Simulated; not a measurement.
# TaN: H on a N site, part 2 of 3

What does H on a N site do to the electrons of TaN? The defect is relaxed in a supercell and its densities are compared with the perfect crystal's.

DFT PBE, scalar-relativistic, plane waves, PAW.

## 4. The neutral defect

input.yaml reads:

```yaml
crystal:
  lattice:
    - [0.0, 6.537, 6.537]
    - [6.537, 0.0, 6.537]
    - [6.537, 6.537, 0.0]
  atoms:
    - { symbol: Ta, position: [0.1762177637, 0.1762968542, 0.1460734253] }
    - { symbol: Ta, position: [0.1762529624, 0.1765446345, 0.5011091293] }
    - { symbol: Ta, position: [0.1581059853, 0.158166305, 0.8417060661], spin: 0.2 }
    - { symbol: Ta, position: [0.1458953286, 0.5012606193, 0.1760841878] }
    - { symbol: Ta, position: [0.1763465748, 0.4856443152, 0.4943977773] }
    - { symbol: Ta, position: [0.1765589835, 0.4856117695, 0.8434154473] }
    - { symbol: Ta, position: [0.1574114153, 0.8424921757, 0.1573911866], spin: 0.2 }
    - { symbol: Ta, position: [0.1554990585, 0.8271788845, 0.5083255365] }
    - { symbol: Ta, position: [0.1573598722, 0.8423812781, 0.8424094659], spin: 0.2 }
    - { symbol: Ta, position: [0.5012915706, 0.1455958138, 0.1765753652] }
    - { symbol: Ta, position: [0.4849290727, 0.1762995296, 0.4944839666] }
    - { symbol: Ta, position: [0.4853244742, 0.1763898221, 0.843676551] }
    - { symbol: Ta, position: [0.5085958652, 0.507795808, 0.1561346209] }
    - { symbol: Ta, position: [0.4994724525, 0.4999640613, 0.5000376171] }
    - { symbol: Ta, position: [0.5080480527, 0.5084272807, 0.8275440181] }
    - { symbol: Ta, position: [0.4945500585, 0.8437749257, 0.1761786576] }
    - { symbol: Ta, position: [0.494714446, 0.844079016, 0.4848127008] }
    - { symbol: Ta, position: [0.5126367151, 0.8116108327, 0.8376945304] }
    - { symbol: Ta, position: [0.8422752172, 0.1577444428, 0.1574178887], spin: 0.2 }
    - { symbol: Ta, position: [0.8275072678, 0.1549577256, 0.5089791933] }
    - { symbol: Ta, position: [0.8421786203, 0.1577177858, 0.8422015251], spin: 0.2 }
    - { symbol: Ta, position: [0.8435475748, 0.4943667613, 0.1761392493] }
    - { symbol: Ta, position: [0.8442490759, 0.494358156, 0.4851011307] }
    - { symbol: Ta, position: [0.8111515746, 0.5124850088, 0.8382654221] }
    - { symbol: Ta, position: [0.8413699945, 0.8417328783, 0.1582751624], spin: 0.2 }
    - { symbol: Ta, position: [0.8378235425, 0.8373984488, 0.5129259139] }
    - { symbol: Ta, position: [0.8378275372, 0.8379667231, 0.8113032397] }
    - { symbol: H, position: [-0.0003133861, 0.0001766823, -0.0001558964], spin: 0.2 }
    - { symbol: "N", position: [0.007471504, 0.0079696736, 0.3249107645] }
    - { symbol: "N", position: [0.0083048165, 0.007601756, 0.6591443478] }
    - { symbol: "N", position: [-0.0112636126, 0.3428722409, -0.0055013159] }
    - { symbol: "N", position: [0.0091071922, 0.3027727039, 0.3438159074] }
    - { symbol: "N", position: [-0.0116794763, 0.342957162, 0.673849271] }
    - { symbol: "N", position: [-0.0055281296, 0.6739409836, -0.0116527146] }
    - { symbol: "N", position: [-0.005096923, 0.6738257514, 0.3425958161] }
    - { symbol: "N", position: [0.0113081969, 0.6385193639, 0.6751193531] }
    - { symbol: "N", position: [0.3427709648, -0.0115564361, -0.005132035] }
    - { symbol: "N", position: [0.3025251409, 0.0092724212, 0.3439876291] }
    - { symbol: "N", position: [0.3426344817, -0.0117434765, 0.6736393565] }
    - { symbol: "N", position: [0.3438680718, 0.343535562, 0.0095903453] }
    - { symbol: "N", position: [0.3436690658, 0.3439011285, 0.3026099914] }
    - { symbol: "N", position: [0.3282491957, 0.3282013671, 0.6716683685] }
    - { symbol: "N", position: [0.3249949361, 0.6591485999, 0.0081603483] }
    - { symbol: "N", position: [0.3280419314, 0.6721489391, 0.3275483869] }
    - { symbol: "N", position: [0.3282198745, 0.6724249126, 0.6715254739] }
    - { symbol: "N", position: [0.67378747, -0.0050561377, -0.0118748863] }
    - { symbol: "N", position: [0.6740627788, -0.0049909759, 0.3429214325] }
    - { symbol: "N", position: [0.6386892196, 0.0115438255, 0.6745248418] }
    - { symbol: "N", position: [0.658901248, 0.3247163086, 0.0078005338] }
    - { symbol: "N", position: [0.6721205582, 0.3272840655, 0.328728034] }
    - { symbol: "N", position: [0.6718943989, 0.3283221474, 0.6715679833] }
    - { symbol: "N", position: [0.6744815548, 0.6750285682, 0.0114034438] }
    - { symbol: "N", position: [0.671517702, 0.6710368195, 0.3286348252] }
    - { symbol: "N", position: [0.6745781583, 0.674500331, 0.6389613258] }
magnetization:
  spin_polarized: true
basis:
  ecutwfc: 420
  fft_grid_basis: typed
kpoints:
  mp_grid: { grid: [2, 2, 2] }
hamiltonian:
  xc: pbe
  pseudopotentials: { kind: paw }
scf:
  occupations: { method: gaussian, width: 0.05 }
output:
  forces: true
  stress: false
  eigenvalues: true
  bader: true
  write_density: true
  volumetric_format: npy
  populations: true
```

On the command line:

```
dft run input.yaml --threads 8 --pin off --max-ram 16384MiB --backend cpu --events-out ev --progress --plain --runs-dir out
```

Output:

```text
Warning: RAYON_NUM_THREADS=8 ignored (pool sized by the plan → 8); use --threads N
Engine: dft, x86_64-unknown-linux-gnu
Pseudopotentials: kind: paw
Pseudopotential: Ta, paw, valence charge 13, recommended cutoff 420 eV (normal), Ta.paw
Pseudopotential: H, paw, valence charge 1, recommended cutoff 420 eV (normal), H.paw
Pseudopotential: N, paw, valence charge 5, recommended cutoff 420 eV (normal), N.paw
Functional definition: PBE
  parameter kappa = 0.804
  parameter beta = 0.06672455060314922
  exchange = pbe_x(kappa = kappa, mu = beta*pi^2/3)
  correlation = pbe_c(beta = beta)
Crystal: 54 atoms, lattice volume = 558.683 Å³
Basis set: ecut = 420 eV, 10969 PW (Γ), exchange–correlation on 128×128×128 points (8 copies of the dense FFT grid, shifted against one another)
Bands: 296, of which v1, the nominal top of the filled ones, is band 241 counted from 1 (240 counted from 0)
Symmetry: 1 space group operations
Space group: P1 (ITA 1), of the structure as read, at distance tolerance 8.2e-5 Å
Magnetic group: BNS 1.1 (UNI 1), of the structure as read, at distance tolerance 8.2e-5 Å
k-points: 8
Non-local potential: Ta, projectors of the file, l = 0: 3, l = 1: 2, l = 2: 2, l = 3: 1
Non-local potential: H, projectors of the file, l = 0: 2, l = 1: 1
Non-local potential: N, projectors of the file, l = 0: 2, l = 1: 2, l = 2: 1
PAW form: soft (Blöchl's): semilocal exchange-correlation on the pseudo side does not see the compensation charge
PAW one-centre angular grid: Ta, 590 points (default); XC on 64 Gauss nodes
PAW one-centre angular grid: H, 110 points (default); XC on 64 Gauss nodes
PAW one-centre angular grid: N, 110 points (default); XC on 64 Gauss nodes
Initial density: superposition of atomic densities (chi_scale 0.1, normalization cell, long waves kept (reshape's long-wave potential 0.18 eV rms))
Starting moments: Σ|m| = 1.4 μB on 7 of 54 sites
Initial wavefunctions: pseudopotential atomic-orbital guess
Functional: x = pbe(κ = 0.804, μ = 0.2195149727645171), c = pbe(β = 0.06672455060314922)
SCF iter   1: F=—  HF=-278223.857180 eV  |F-HF|=—  |Δ(HF+E_count)|=         —  Δρ=3.22e-2 (↑3.10e-2 ↓3.22e-2)  dr2=4.81e1  dr2_m=5.02e-2  M=0.067 μB ∫|m|=0.200 μB  β_m=0.30  ethr=3.10e-3  ⟨swp⟩=6.2  Hψ=18751  notcnv=0  defer=83
Mixer restart at iter 1: flushing history
preconditioner: auto → Kerker (q_TF=auto, 2.662 Å⁻¹)  [metal: Δε(μ)=0.020 eV  Ē_g=10.141 eV  σ=0.050 eV  W_gap=0.21  n_scr=168 (ndim 8)  ℏωp=25.6 eV  f_vac=0.000  D(μ)=8.78/eV (n_scr^D=58)]
spin=Collinear: Kerker preconditioning applied to the charge; magnetization (m = ρ↑ − ρ↓) channel mixes plain (no charge-response kernel on spin).
SCF iter   2: F=—  HF=-278219.908057 eV  |F-HF|=—  |Δ(HF+E_count)|=    3.95e0  Δρ=2.22e-2 (↑2.11e-2 ↓2.22e-2)  dr2=2.62e1  dr2_m=2.67e-2  M=0.046 μB ∫|m|=0.156 μB  β_m=0.57  ethr=3.10e-3  ⟨swp⟩=2.0  Hψ=6862  notcnv=0  defer=765
[... 8 lines left out ...]
SCF iter  11: F=—  HF=-278216.078237 eV  |F-HF|=—  |Δ(HF+E_count)|=   1.60e-7  Δρ=2.10e-6 (↑2.10e-6 ↓2.09e-6)  dr2=1.91e-7  dr2_m=4.36e-12  M=0.000 μB ∫|m|=0.000 μB  β_m=0.89  ethr=1.73e-10  ⟨swp⟩=2.0  Hψ=6856  notcnv=0  defer=766
SCF iter  12: F=—  HF=-278216.078237 eV  |F-HF|=—  |Δ(HF+E_count)|=   8.38e-9  Δρ=6.42e-7 (↑6.42e-7 ↓6.40e-7)  dr2=1.99e-8  dr2_m=6.43e-13  M=0.000 μB ∫|m|=0.000 μB  β_m=0.95  ethr=3.96e-11  ⟨swp⟩=2.0  Hψ=6827  notcnv=0  defer=766
SCF iter  13: F=-278216.078237 eV  HF=-278216.078237 eV  |F-HF|=1.05e-8  |Δ(HF+E_count)|=  4.66e-10  Δρ=4.03e-7 (↑4.01e-7 ↓4.03e-7)  dr2=1.13e-8  dr2_m=5.40e-14  M=0.000 μB ∫|m|=0.000 μB  ethr=4.13e-12  ⟨swp⟩=9.6  Hψ=20971  notcnv=0
SCF 1 converged in 13 iterations: F = -278216.078237 eV  dr2 = 1.13e-8
WARN: the starting moments were not kept: the SCF closed with an absolute magnetisation of 5.1e-7 μB, where they sum to 1.4 μB in size (7 sites). That is at most 0.1 of that sum. Measured as dr2_m measures the in/out step, that magnetisation stands 3.5e-15 eV from none, at or under the dr2_threshold of 1.0e-7 eV: it is no larger than a step whose dr2_m would equal this threshold. The system may hold no moment; this SCF shows only that its start led to no more than that. To try another start: raise the starting moments (crystal.atoms[].spin, magnetization.per_species, magnetization.initial_magnetization, or on a non-collinear deck that types none of these the spinor_matrix: blocks that start its atoms; where the total moment is fixed, keep their sum and leave initial_magnetization as it is; typed ones take the place of any that the run laid by itself, positive ones on a crystal's lanthanoids without a Hubbard term where scf.initial_density.shell_occupations: [] is typed) or, if the notice of its spin-set hold's release reads "site moments contracting" or "site moments show no strong build", lengthen the hold (scf.mixing.spin_hold: { on: { confirm: 4 } }). Each may lead to a state that holds a moment. A second SCF, from the converged charge density, with the starting moments and any scf.initial_density.shell_occupations laid on it anew, would have followed, and was not run: the deck does not ask for one (magnetization.retry_lost_moments is false, the default). To let it run, set magnetization.retry_lost_moments: true and run the deck again, where that key's refused combinations let it; where memory then withholds it, that run's warning says so.
SCF converged after 13 iterations
Magnetization: 0.0000 μB (241.0000 up, 241.0000 down)
Absolute magnetization: 0.0000 μB (∫|ρ↑−ρ↓|, with the PAW one-centre terms)
Spin contamination: 0.0000 ħ² per cell (⟨S²⟩ above its minimum at these occupations)
Per-site moments (μB) at R_I (Å): [(-1.0741814056453143e-9, 0.8849616389147205), (2.2700096782869892e-10, 0.885606158307825), (-1.3860910847022872e-8, 0.8532012388246933), (7.135764277535288e-10, 0.8850506636585289), (4.68479740874382e-9, 0.8893539492870067), (4.709826852363293e-9, 0.8893572673597826), (-9.18263312118651e-9, 0.8501346648892749), (4.000896827444139e-10, 0.8899908249822651), (-8.94829643207542e-9, 0.8500220557054794), (4.959665656701144e-10, 0.8855104355404979), (4.229840572393459e-9, 0.889199347604272), (4.074284962381339e-9, 0.8891605752629599), (1.199794581069131e-9, 0.8893074209019125), (2.261182995288019e-8, 0.9248666253683082), (1.7043445137461936e-9, 0.8898559496040048), (3.729438478556941e-9, 0.8900504963123239), (4.758230113236565e-9, 0.8895443168699341), (2.317564617305426e-9, 0.8902403207112521), (-8.620401860898927e-9, 0.8497833343990876), (7.278915663940189e-10, 0.8906058898773582), (-8.891881469641781e-9, 0.849807505792463), (4.406009582808067e-9, 0.8892488862138243), (4.05234620337354e-9, 0.8894209818293632), (3.357798008146561e-9, 0.8908602089447475), (-1.3802289152343337e-8, 0.8541484976380989), (2.749066370230098e-9, 0.8907190401402687), (3.923944942111647e-9, 0.8910463432198683), (-3.211418063985176e-8, 0.8497833343990876), (5.5835676241345636e-9, 0.8971839153656264), (5.309540622291104e-9, 0.8970213053238121), (3.828526595603784e-9, 0.8971354886636961), (8.890560922212069e-10, 0.8849616389147205), (3.836514371159323e-9, 0.8967354670513898), (3.930763970070015e-9, 0.8966547147133374), (3.6507729744251905e-9, 0.8960088648411942), (5.359297792124182e-10, 0.8908602089447475), (4.211476207473468e-9, 0.8966180236834741), (8.318110779744733e-10, 0.885062977708041), (3.768541009315267e-9, 0.8961870539884447), (1.2386199197492587e-10, 0.8850506636585289), (6.013053854507668e-13, 0.8851555180587871), (1.7265895061095072e-9, 0.8891605752629599), (5.243675401983938e-9, 0.8977237294309065), (2.5220111545466863e-9, 0.9067879523425023), (2.829382952319032e-9, 0.9068756521374648), (4.402614738462031e-9, 0.8961961065320329), (3.8630711080493375e-9, 0.8957287462473331), (7.564114964248244e-10, 0.8902403207112521), (5.263331048735569e-9, 0.8972752514135898), (2.672630056003351e-9, 0.9064555802043321), (2.7085338230805372e-9, 0.907360796406168), (3.6705447789143275e-10, 0.8910463432198683), (1.7414928035476554e-9, 0.8892488862138243), (8.865059614849379e-10, 0.8907190401402687)]
Free energy (F): -278216.078237 eV
Harris-Foulkes:  -278216.078237 eV  (|F-HF|=1.05e-8)
Internal energy: -278216.070033 eV  (E = F + TS)
E sigma→0 (E₀):  -278216.074135 eV
Entropy (-TS):   -0.008204 eV (-0.152 meV/atom)
Fermi energy:    21.703236 eV
--- Per-component energies (eV) ---
  E_band       = -1005.631280
  E_kinetic    = 13466.411537
  E_local      = -15356.286239  (includes V_loc(G=0)·N_el)
  E_nonlocal   = 1588.475546
  E_hartree    = 5232.108321
  E_xc         = -7530.805090
  E_vxc        = -7590.964487  (∫ρ·V_xc dr)
  E_paw        = -230040.142895  (= ΣΔE_a)
  E_vpaw       = -3577.490106  (= ΣTr[D̂ρ^β])
  E_aug_tail   = 0.005315  (compensation charges beyond the density's cutoff)
  E_ewald      = -45575.836528
  E_smearing   = -0.008204  (= −TS)
  E_closure    = 0.000000  (closes the sum)
  Σ components = -278216.078237   (vs F -278216.078237, Δ=0.00e0)
--- Forces (eV/Å), atoms counted from 1 ---
  atom   1  Ta     0.00426373     0.00790474     0.01713198
  atom   2  Ta    -0.01044988    -0.02556909    -0.00757276
  atom   3  Ta    -0.00326900    -0.00381421    -0.02233835
  atom   4  Ta    -0.00527071     0.00814305    -0.01908589
  atom   5  Ta    -0.01327311    -0.01252631    -0.02004068
  atom   6  Ta     0.02020069    -0.01235156    -0.00828387
  atom   7  Ta     0.00348575    -0.01210087    -0.00336014
  atom   8  Ta    -0.00013592     0.01576898     0.00189762
  atom   9  Ta     0.00611210     0.00839093    -0.00197996
  atom  10  Ta     0.00840748    -0.02093338    -0.00283370
  atom  11  Ta    -0.01054518     0.01889325     0.01128698
  atom  12  Ta    -0.01121036     0.01124161    -0.00832701
  atom  13  Ta    -0.00174979    -0.00756500     0.01534539
  atom  14  Ta    -0.00228610     0.00129263     0.00330414
  atom  15  Ta    -0.00641304     0.00755782     0.00939935
  atom  16  Ta     0.00502566    -0.00704923     0.00741167
  atom  17  Ta     0.00681280     0.01372117     0.00139595
  atom  18  Ta    -0.00546796     0.00668512    -0.00227237
  atom  19  Ta    -0.00968144    -0.01129680    -0.00284057
  atom  20  Ta     0.00761178    -0.00739321     0.01304292
  atom  21  Ta    -0.00518817     0.00592411     0.00234537
  atom  22  Ta    -0.01370870     0.00321621     0.02605124
  atom  23  Ta     0.02239459     0.00602438    -0.00241601
  atom  24  Ta    -0.00784587    -0.01553962     0.00420436
  atom  25  Ta     0.00033996     0.00601151     0.02241417
  atom  26  Ta     0.01322377    -0.00582783    -0.00261114
  atom  27  Ta    -0.00911211    -0.00015265    -0.00602986
  atom  28  H     -0.00138758     0.00280349    -0.00320225
  atom  29  N     -0.00457463     0.01440612     0.00373247
  atom  30  N      0.00757462    -0.00597097     0.00796538
  atom  31  N      0.00711202     0.00273202    -0.01065759
  atom  32  N     -0.00037012     0.00130145    -0.00930021
  atom  33  N     -0.00900292     0.00529974    -0.00078852
  atom  34  N     -0.00515288     0.01192773     0.00537487
  atom  35  N      0.00312718     0.00065737     0.01433775
  atom  36  N      0.00455402    -0.00810298     0.01569797
  atom  37  N      0.00257812     0.00057048    -0.00650614
  atom  38  N      0.00075169     0.01059632    -0.00476938
  atom  39  N      0.00486551    -0.00180030    -0.00589989
  atom  40  N     -0.00234877     0.00104245     0.00422449
  atom  41  N      0.00492924     0.00211695     0.00261535
  atom  42  N     -0.00027845     0.00267271     0.00628703
  atom  43  N     -0.00728194    -0.00850779    -0.01527353
  atom  44  N      0.00610673     0.00495572     0.00349791
  atom  45  N     -0.00639428    -0.00274010    -0.00686676
  atom  46  N      0.00888445     0.00762897     0.00111803
  atom  47  N     -0.01174806    -0.01515390    -0.00208488
  atom  48  N      0.00328329     0.00185844     0.01321801
  atom  49  N      0.00643224     0.01338834    -0.01431958
  atom  50  N      0.00721000    -0.01669607     0.00924185
  atom  51  N     -0.00201179    -0.00308058    -0.00126344
  atom  52  N     -0.00659533     0.00005899    -0.01313478
  atom  53  N      0.00794521    -0.00161080    -0.00958576
  atom  54  N     -0.00047827     0.00098922    -0.00889685
  max |Σ_I F_I| component: 1.24e-6 eV/Å
--- Band table (eV; the first three rows and the last of 16) ---
[... 4 lines left out ...]
--- Löwdin populations: 54 sites ---
  site symbol       q [e]    m [muB]
     0     Ta     12.2357    -0.0000
     1     Ta     12.2367     0.0000
     2     Ta     12.3393    -0.0000
     3     Ta     12.2375     0.0000
     4     Ta     12.2006     0.0000
     5     Ta     12.2012     0.0000
     6     Ta     12.3022    -0.0000
     7     Ta     12.1793     0.0000
     8     Ta     12.3029    -0.0000
     9     Ta     12.2387     0.0000
    10     Ta     12.1996     0.0000
    11     Ta     12.1995     0.0000
    12     Ta     12.1796     0.0000
    13     Ta     12.3487     0.0000
    14     Ta     12.1770     0.0000
    15     Ta     12.1993     0.0000
    16     Ta     12.1984     0.0000
    17     Ta     12.2406     0.0000
    18     Ta     12.3033    -0.0000
    19     Ta     12.1762     0.0000
    20     Ta     12.3037    -0.0000
    21     Ta     12.1987     0.0000
    22     Ta     12.1979     0.0000
    23     Ta     12.2428     0.0000
    24     Ta     12.3403    -0.0000
    25     Ta     12.2415     0.0000
    26     Ta     12.2430     0.0000
    27      H      1.0285    -0.0000
    28      N      5.7105     0.0000
    29      N      5.7095     0.0000
    30      N      5.7141     0.0000
    31      N      5.6843     0.0000
    32      N      5.7142     0.0000
    33      N      5.7140     0.0000
    34      N      5.7138     0.0000
    35      N      5.7089     0.0000
    36      N      5.7143     0.0000
    37      N      5.6844     0.0000
    38      N      5.7141     0.0000
    39      N      5.6837     0.0000
    40      N      5.6836     0.0000
    41      N      5.6849     0.0000
    42      N      5.7110     0.0000
    43      N      5.7386     0.0000
    44      N      5.7394     0.0000
    45      N      5.7136     0.0000
    46      N      5.7135     0.0000
    47      N      5.7093     0.0000
    48      N      5.7096     0.0000
    49      N      5.7397     0.0000
    50      N      5.7406     0.0000
    51      N      5.7095     0.0000
    52      N      5.6865     0.0000
    53      N      5.7102     0.0000
  spilling = 0.004256 (of n_electrons = 482.000000)
--- Bader charges: 54 sites ---
  site symbol  charge [e]  shift [e]    m [muB]
     0     Ta      1.7356     0.0008     0.0000
     1     Ta      1.7319     0.0008     0.0000
     2     Ta      1.5279     0.0019     0.0000
     3     Ta      1.7311     0.0008     0.0000
     4     Ta      1.8319     0.0005     0.0000
     5     Ta      1.8309     0.0005     0.0000
     6     Ta      1.6122     0.0012     0.0000
     7     Ta      1.8848     0.0004     0.0000
     8     Ta      1.6116     0.0012     0.0000
     9     Ta      1.7270     0.0008     0.0000
    10     Ta      1.8321     0.0005     0.0000
    11     Ta      1.8333     0.0005     0.0000
    12     Ta      1.8856     0.0004     0.0000
    13     Ta      1.6218     0.0025     0.0000
    14     Ta      1.8902     0.0004     0.0000
    15     Ta      1.8329     0.0005     0.0000
    16     Ta      1.8331     0.0005     0.0000
    17     Ta      1.7181     0.0010     0.0000
    18     Ta      1.6119     0.0012     0.0000
    19     Ta      1.8900     0.0004     0.0000
    20     Ta      1.6117     0.0012     0.0000
    21     Ta      1.8355     0.0005     0.0000
    22     Ta      1.8356     0.0005     0.0000
    23     Ta      1.7129     0.0010     0.0000
    24     Ta      1.5268     0.0019     0.0000
    25     Ta      1.7152     0.0010     0.0000
    26     Ta      1.7119     0.0010     0.0000
    27      H     -0.6079     0.0036     0.0000
    28      N     -1.7827     0.0008     0.0000
    29      N     -1.7829     0.0007     0.0000
    30      N     -1.7917     0.0008     0.0000
    31      N     -1.7787     0.0002     0.0000
    32      N     -1.7911     0.0008     0.0000
    33      N     -1.7914     0.0008     0.0000
    34      N     -1.7917     0.0008     0.0000
    35      N     -1.7713     0.0008     0.0000
    36      N     -1.7915     0.0008     0.0000
    37      N     -1.7770     0.0002     0.0000
    38      N     -1.7910     0.0008     0.0000
    39      N     -1.7792     0.0002     0.0000
    40      N     -1.7780     0.0002     0.0000
    41      N     -1.8047     0.0004     0.0000
    42      N     -1.7835     0.0008     0.0000
    43      N     -1.8108     0.0015     0.0000
    44      N     -1.8105     0.0015     0.0000
    45      N     -1.7913     0.0008     0.0000
    46      N     -1.7907     0.0008     0.0000
    47      N     -1.7712     0.0008     0.0000
    48      N     -1.7838     0.0007     0.0000
    49      N     -1.8108     0.0015     0.0000
    50      N     -1.8107     0.0015     0.0000
    51      N     -1.7722     0.0008     0.0000
    52      N     -1.8052     0.0005     0.0000
    53      N     -1.7718     0.0008     0.0000
  estimated error of the sums over rays = 6.1e-4 e
```

Wall time 5.1 min (8 threads of AMD EPYC 7R43 (Zen 3), shared host); peak memory 6.2 GiB.

Density of the defect cell less that of the perfect one in a lattice plane of the grid's cell (edges 9.24 and 9.24 Å, at 0.000 of the third edge), which holds H and N.

Ten even steps from '0' (-2.21 e/Å³) to '9' (1.13 e/Å³):
```
003666667776666788766664
555666666766666677766666
666666666666666666666666
666666666666666666666666
666666666666678766666656
676666556766679854666655
677666656776667853566665
677666665666666654566666
666666666666666666666666
666666666666666666666666
666667766666666666666666
666667986666666787666655
676667985356665568766655
677666785246666546766665
677666666556776655666666
666666666666677666666666
666666666666666666666666
566666666666666566666655
046666555666665445666630
004666666666666666666640
```
Columns run along the first of these edges and rows up along the second, over one cell in 24 and 20 even steps from the bottom left corner. Atoms in the plane (fractional): H at (1.00, 1.00), N at (0.01, 0.32), N at (0.01, 0.66), N at (0.34, 0.99), N at (0.30, 0.34), N at (0.34, 0.67), N at (0.67, 0.99), N at (0.67, 0.34), N at (0.64, 0.67).

[end of part 2 of 3]
